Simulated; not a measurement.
# C2H8BFSi: one molecule under many settings, part 2 of 2

Gaussian basis; the settings change from run to run.

## 8. rPW86-PBE/def2-SVPD

Set apart from the defaults: high accuracy.

in.yaml reads:

```yaml
crystal:
  periodic: [false, false, false]
  atoms:
    - {symbol: C, position_ang: [-1.182471, -0.326728, 1.129859]}
    - {symbol: B, position_ang: [-0.026578, -0.163956, 0.098051]}
    - {symbol: C, position_ang: [0.936227, -1.349248, -0.228174]}
    - {symbol: Si, position_ang: [0.261334, 1.586374, -0.869874]}
    - {symbol: F, position_ang: [-0.692539, 2.761967, -0.314992]}
    - {symbol: H, position_ang: [-2.075445, -0.543912, 0.519797]}
    - {symbol: H, position_ang: [-1.063672, -1.170332, 1.815383]}
    - {symbol: H, position_ang: [-1.432489, 0.578549, 1.687531]}
    - {symbol: H, position_ang: [0.482305, -2.334035, -0.083205]}
    - {symbol: H, position_ang: [1.433591, -1.315396, -1.200269]}
    - {symbol: H, position_ang: [1.736902, -1.273757, 0.525981]}
    - {symbol: H, position_ang: [1.666759, 2.068719, -0.737214]}
    - {symbol: H, position_ang: [-0.023424, 1.446954, -2.328075]}
basis:
  gaussian: {orbitals: def2-SVPD}
hamiltonian: {xc: {name: rPW86-PBE}}
accuracy: high
```

Started as:

```sh
> dft run in.yaml --threads 4 --pin off --events-out ev --progress --plain --max-ram 10444MiB
```

What it wrote:

```text
Functional definition: rPW86-PBE
  name "rPW86-PBE"
  cite "Murray, Lee & Langreth, J. Chem. Theory Comput. 5, 2754 (2009) doi:10.1021/ct900365q"
  cite "Perdew, Burke & Ernzerhof, Phys. Rev. Lett. 77, 3865 (1996) doi:10.1103/PhysRevLett.77.3865"
  parent pbe
  exchange = rpw86_x
  correlation = pbe_c
3445 factors; integrals over basis functions are off by at most 3.9e-9 eV
mean field evaluation 1: about -13475.5225 eV, gradient 7.9e1 eV
mean field evaluation 2: about -13452.0079 eV, gradient 1.2e2 eV
mean field evaluation 4: about -13489.5572 eV, gradient 1.0e1 eV
mean field evaluation 8: about -13489.7498 eV, gradient 5.7e-1 eV
mean field evaluation 16: about -13489.7507 eV, gradient 1.1e-4 eV
mean field -13489.75072543 eV, -495.7391954780 hartree, gradient 4.7e-8 eV, S^2 0.000000; 0 other end points of the search recorded, 0 dependent functions left out
reference -13489.75074420 eV, -495.7391961679 hartree; 24, 24 occupied and 147, 147 virtual orbitals, 3445 factors
Total energy: -13489.75074420 eV, -495.7391961679 hartree
```

It took 10 s on 4 threads of Intel Xeon Platinum 8488C, shared host; peak memory 0.97 GiB.

## 9. r2SCANh/def2-TZVP

This run has unrestricted orbitals, atoms shaken by 0.08 Å, D4 dispersion.

in.yaml reads:

```yaml
crystal:
  periodic: [false, false, false]
  atoms:
    - {symbol: C, position_ang: [-1.154922, -0.291104, 1.065528]}
    - {symbol: B, position_ang: [-0.078639, -0.245718, 0.017554]}
    - {symbol: C, position_ang: [1.031432, -1.204742, -0.137553]}
    - {symbol: Si, position_ang: [0.266385, 1.589584, -1.006432]}
    - {symbol: F, position_ang: [-0.566600, 2.904243, -0.270616]}
    - {symbol: H, position_ang: [-1.976916, -0.489060, 0.593198]}
    - {symbol: H, position_ang: [-1.149109, -1.159957, 1.868041]}
    - {symbol: H, position_ang: [-1.529608, 0.574274, 1.710869]}
    - {symbol: H, position_ang: [0.631075, -2.291291, -0.153682]}
    - {symbol: H, position_ang: [1.442942, -1.320602, -1.238924]}
    - {symbol: H, position_ang: [1.712659, -1.324280, 0.340089]}
    - {symbol: H, position_ang: [1.788546, 2.021324, -0.719535]}
    - {symbol: H, position_ang: [0.131729, 1.410681, -2.361489]}
basis:
  gaussian: {orbitals: def2-TZVP}
magnetization: {spin_polarized: true, initial_magnetization: 0}
hamiltonian: {xc: {name: r2SCANh}, dispersion: d4}
output: {forces: true}
```

Launched as before.

What it wrote:

```text
Functional definition: r2SCANh
  name "r2SCANh"
  cite "Bursch, Neugebauer, Ehlert & Grimme, J. Chem. Phys. 156, 134105 (2022) doi:10.1063/5.0086040"
  cite "Furness, Kaplan, Ning, Perdew & Sun, J. Phys. Chem. Lett. 11, 8208 (2020) doi:10.1021/acs.jpclett.0c02405"
  cite "Furness, Kaplan, Ning, Perdew & Sun, J. Phys. Chem. Lett. 11, 9248 (2020) doi:10.1021/acs.jpclett.0c03077"
  parent r2scan
  parameter a = 0.1
  parameter k0 = 0.174
  parameter k1 = 0.065
  parameter a1 = 4.9479
  exchange = (1 - a)*r2scan_x(k0 = k0, k1 = k1, a1 = a1) + a*exact_x
  correlation = r2scan_c
1289 factors; their error is unknown
mean field evaluation 1: about -13457.7212 eV, gradient 5.7e1 eV
mean field evaluation 2: about -13448.1389 eV, gradient 7.0e1 eV
mean field evaluation 4: about -13471.5822 eV, gradient 4.8e0 eV
mean field evaluation 8: about -13471.6625 eV, gradient 6.5e-2 eV
mean field evaluation 16: about -13471.6595 eV, gradient 1.0e-4 eV
mean field -13471.65950320 eV, -495.0743553238 hartree, gradient 1.2e-5 eV, S^2 0.000000; 0 other end points of the search recorded, 0 dependent functions left out
the calculation of the forces begins
reference -13471.65951790 eV, -495.0743558640 hartree; 24, 24 occupied and 185, 185 virtual orbitals, 1289 factors
Total energy: -13471.72661466 eV, -495.0768216245 hartree
Atom 0 at    -1.154922    -0.291104     1.065528 Å, force     2.535850    -0.208290     6.382266 eV/Å
Atom 1 at    -0.078639    -0.245718     0.017554 Å, force     0.448323     3.687076     0.340024 eV/Å
Atom 2 at     1.031432    -1.204742    -0.137553 Å, force   -12.906964    -2.712087   -13.961415 eV/Å
Atom 3 at     0.266385     1.589584    -1.006432 Å, force     0.706196     1.321508     4.671746 eV/Å
Atom 4 at    -0.566600     2.904243    -0.270616 Å, force     0.953090    -2.028095    -1.558402 eV/Å
Atom 5 at    -1.976916    -0.489060     0.593198 Å, force    -5.361722    -1.315535    -3.275545 eV/Å
Atom 6 at    -1.149109    -1.159957     1.868041 Å, force     0.490833     1.312773    -1.584711 eV/Å
Atom 7 at    -1.529608     0.574274     1.710869 Å, force     1.135398    -0.483648    -1.235703 eV/Å
Atom 8 at     0.631075    -2.291291    -0.153682 Å, force    -0.126087     1.259885     0.576935 eV/Å
Atom 9 at     1.442942    -1.320602    -1.238924 Å, force    -0.449184     1.035240     1.722218 eV/Å
Atom 10 at     1.712659    -1.324280     0.340089 Å, force    14.574750    -1.565668    10.887153 eV/Å
Atom 11 at     1.788546     2.021324    -0.719535 Å, force    -1.496543    -0.550502    -0.377692 eV/Å
Atom 12 at     0.131729     1.410681    -2.361489 Å, force    -0.503941     0.247344    -2.586874 eV/Å
Dipole moment:    -0.017108    -0.605510    -0.077681 e Å
```

Run time: 5.5 s. Hardware: 4 threads of Intel Xeon Platinum 8488C, shared host; peak memory 0.71 GiB.

Largest force 19.206 eV/Å, dipole 2.93 D, ⟨S²⟩ 0.000.

## 10. wB97X-V/aug-pcseg-2

Set apart from the defaults: density fitting with def2-universal-jkfit.

in.yaml reads:

```yaml
crystal:
  periodic: [false, false, false]
  atoms:
    - {symbol: C, position_ang: [-1.182471, -0.326728, 1.129859]}
    - {symbol: B, position_ang: [-0.026578, -0.163956, 0.098051]}
    - {symbol: C, position_ang: [0.936227, -1.349248, -0.228174]}
    - {symbol: Si, position_ang: [0.261334, 1.586374, -0.869874]}
    - {symbol: F, position_ang: [-0.692539, 2.761967, -0.314992]}
    - {symbol: H, position_ang: [-2.075445, -0.543912, 0.519797]}
    - {symbol: H, position_ang: [-1.063672, -1.170332, 1.815383]}
    - {symbol: H, position_ang: [-1.432489, 0.578549, 1.687531]}
    - {symbol: H, position_ang: [0.482305, -2.334035, -0.083205]}
    - {symbol: H, position_ang: [1.433591, -1.315396, -1.200269]}
    - {symbol: H, position_ang: [1.736902, -1.273757, 0.525981]}
    - {symbol: H, position_ang: [1.666759, 2.068719, -0.737214]}
    - {symbol: H, position_ang: [-0.023424, 1.446954, -2.328075]}
basis:
  gaussian: {orbitals: aug-pcseg-2, fitting: {mean_field: def2-universal-jkfit}}
hamiltonian: {xc: {name: wB97X-V}}
output: {forces: true}
```

Launched as before.

What it wrote:

```text
Functional definition: wB97X-V
  name "wB97X-V"
  cite "Mardirossian & Head-Gordon, Phys. Chem. Chem. Phys. 16, 9904 (2014) doi:10.1039/C3CP54374A"
  cite "Becke, J. Chem. Phys. 107, 8554 (1997) doi:10.1063/1.475007"
  cite "Vydrov & Van Voorhis, J. Chem. Phys. 133, 244103 (2010) doi:10.1063/1.3521275"
  parameter omega = 0.3/bohr
  parameter cx = 0.167
  parameter cx1 = 0.603
  parameter cx2 = 1.194
  parameter css0 = 0.556
  parameter css1 = -0.257
  parameter cos0 = 1.219
  parameter cos1 = -1.850
  parameter b = 6.0
  parameter c = 0.01
  exchange = spin_sum(e_x_unif_sr(omega)*poly(b97_u_x, 1 - cx, cx1, cx2)) + cx*exact_x_sr(omega) + exact_x_lr(omega)
  correlation = spin_sum(e_c_pw_same_spin*poly(b97_u_same, css0, css1))
      + integral(e_c_pw_opposite_spin*poly(b97_u_opposite, cos0, cos1)) + vv10(b, c)
574 factors; integrals over basis functions are off by at most 1.2e0 eV
574 factors; integrals over basis functions are off by at most 2.6e-3 eV
mean field evaluation 1: about -13469.7852 eV, gradient 5.7e1 eV
mean field evaluation 2: about -13472.6718 eV, gradient 4.7e1 eV
mean field evaluation 4: about -13476.6639 eV, gradient 2.2e0 eV
mean field evaluation 8: about -13476.6817 eV, gradient 6.4e-2 eV
mean field evaluation 16: about -13476.6817 eV, gradient 4.4e-5 eV
mean field -13476.68171122 eV, -495.2589180644 hartree, gradient 4.4e-5 eV, S^2 0.000000; 0 other end points of the search recorded, 0 dependent functions left out
the calculation of the forces begins
reference -13476.68170759 eV, -495.2589179310 hartree; 24, 24 occupied and 394, 394 virtual orbitals, 574 factors
Total energy: -13476.68170759 eV, -495.2589179310 hartree
Atom 0 at    -1.182471    -0.326728     1.129859 Å, force    -0.161554    -0.038587     0.107611 eV/Å
Atom 1 at    -0.026578    -0.163956     0.098051 Å, force     0.003848     0.118318    -0.045500 eV/Å
Atom 2 at     0.936227    -1.349248    -0.228174 Å, force     0.124625    -0.150934    -0.003607 eV/Å
Atom 3 at     0.261334     1.586374    -0.869874 Å, force     0.162134    -0.020075    -0.165513 eV/Å
Atom 4 at    -0.692539     2.761967    -0.314992 Å, force    -0.093684     0.095093     0.062274 eV/Å
Atom 5 at    -2.075445    -0.543912     0.519797 Å, force     0.007427    -0.004669    -0.002825 eV/Å
Atom 6 at    -1.063672    -1.170332     1.815383 Å, force     0.005040     0.000309     0.008213 eV/Å
Atom 7 at    -1.432489     0.578549     1.687531 Å, force     0.010577     0.007657     0.012694 eV/Å
Atom 8 at     0.482305    -2.334035    -0.083205 Å, force    -0.005236    -0.001597    -0.007022 eV/Å
Atom 9 at     1.433591    -1.315396    -1.200269 Å, force    -0.003575     0.002182    -0.017438 eV/Å
Atom 10 at     1.736902    -1.273757     0.525981 Å, force    -0.005734     0.002446     0.000286 eV/Å
Atom 11 at     1.666759     2.068719    -0.737214 Å, force    -0.045787    -0.014425     0.003365 eV/Å
Atom 12 at    -0.023424     1.446954    -2.328075 Å, force     0.001919     0.004281     0.047462 eV/Å
Dipole moment:     0.097000    -0.440427     0.068287 e Å
```

Wall time 14 s (4 threads of Intel Xeon Platinum 8488C, shared host); peak memory 1.6 GiB.

Largest force 0.233 eV/Å, dipole 2.19 D.

## 11. All runs side by side

```
               level  charge  multiplicity               geometry  functions  energy (eV)     time
    PBEsol/def2-SVPD       0             1                 shaken        171   -13422.830    1.1 s
   BHLYP/aug-pcseg-2       1             2                 shaken        418   -13467.070     27 s
 r2SCANh/aug-pcseg-2      -1             2                relaxed        418   -13475.454  7.8 min
rPW86-PBE/def2-mTZVP       0             1                 shaken        122   -13513.311     11 s
     PBE/aug-cc-pVDZ       0             1                relaxed        191   -13465.958    2.3 s
         MP2/cc-pVTZ       0             1  relaxed, point charge        266   -13454.217    7.5 s
 rPW86-PBE/def2-SVPD       0             1                relaxed        171   -13489.751     10 s
   r2SCANh/def2-TZVP       0             1                 shaken        209   -13471.727    5.5 s
 wB97X-V/aug-pcseg-2       0             1                relaxed        418   -13476.682     14 s
```

## 12. What came out

The summary covers parts 1 to 2.

| quantity | value |
| --- | --- |
| runs | 9 |
| quickest | PBEsol/def2-SVPD, 1.1 s |
| slowest | r2SCANh/aug-pcseg-2, 7.8 min |
| spread of total energies, same state and geometry | 23.8 eV |
| dipole, same state and geometry | 2.19 to 2.20 D |

Run time spans a factor of 448, from PBEsol/def2-SVPD to r2SCANh/aug-pcseg-2. The jobs differ in tasks and options as well as level. Total energies at one charge and spin differ by 24 eV between levels, so only differences within one level mean anything. At the PBE0-D4/def2-TZVP geometry and in the same state, runs without warnings or point charges leave forces up to 2.15 eV/Å (PBE/aug-cc-pVDZ), against 19.2 eV/Å where the atoms were moved.
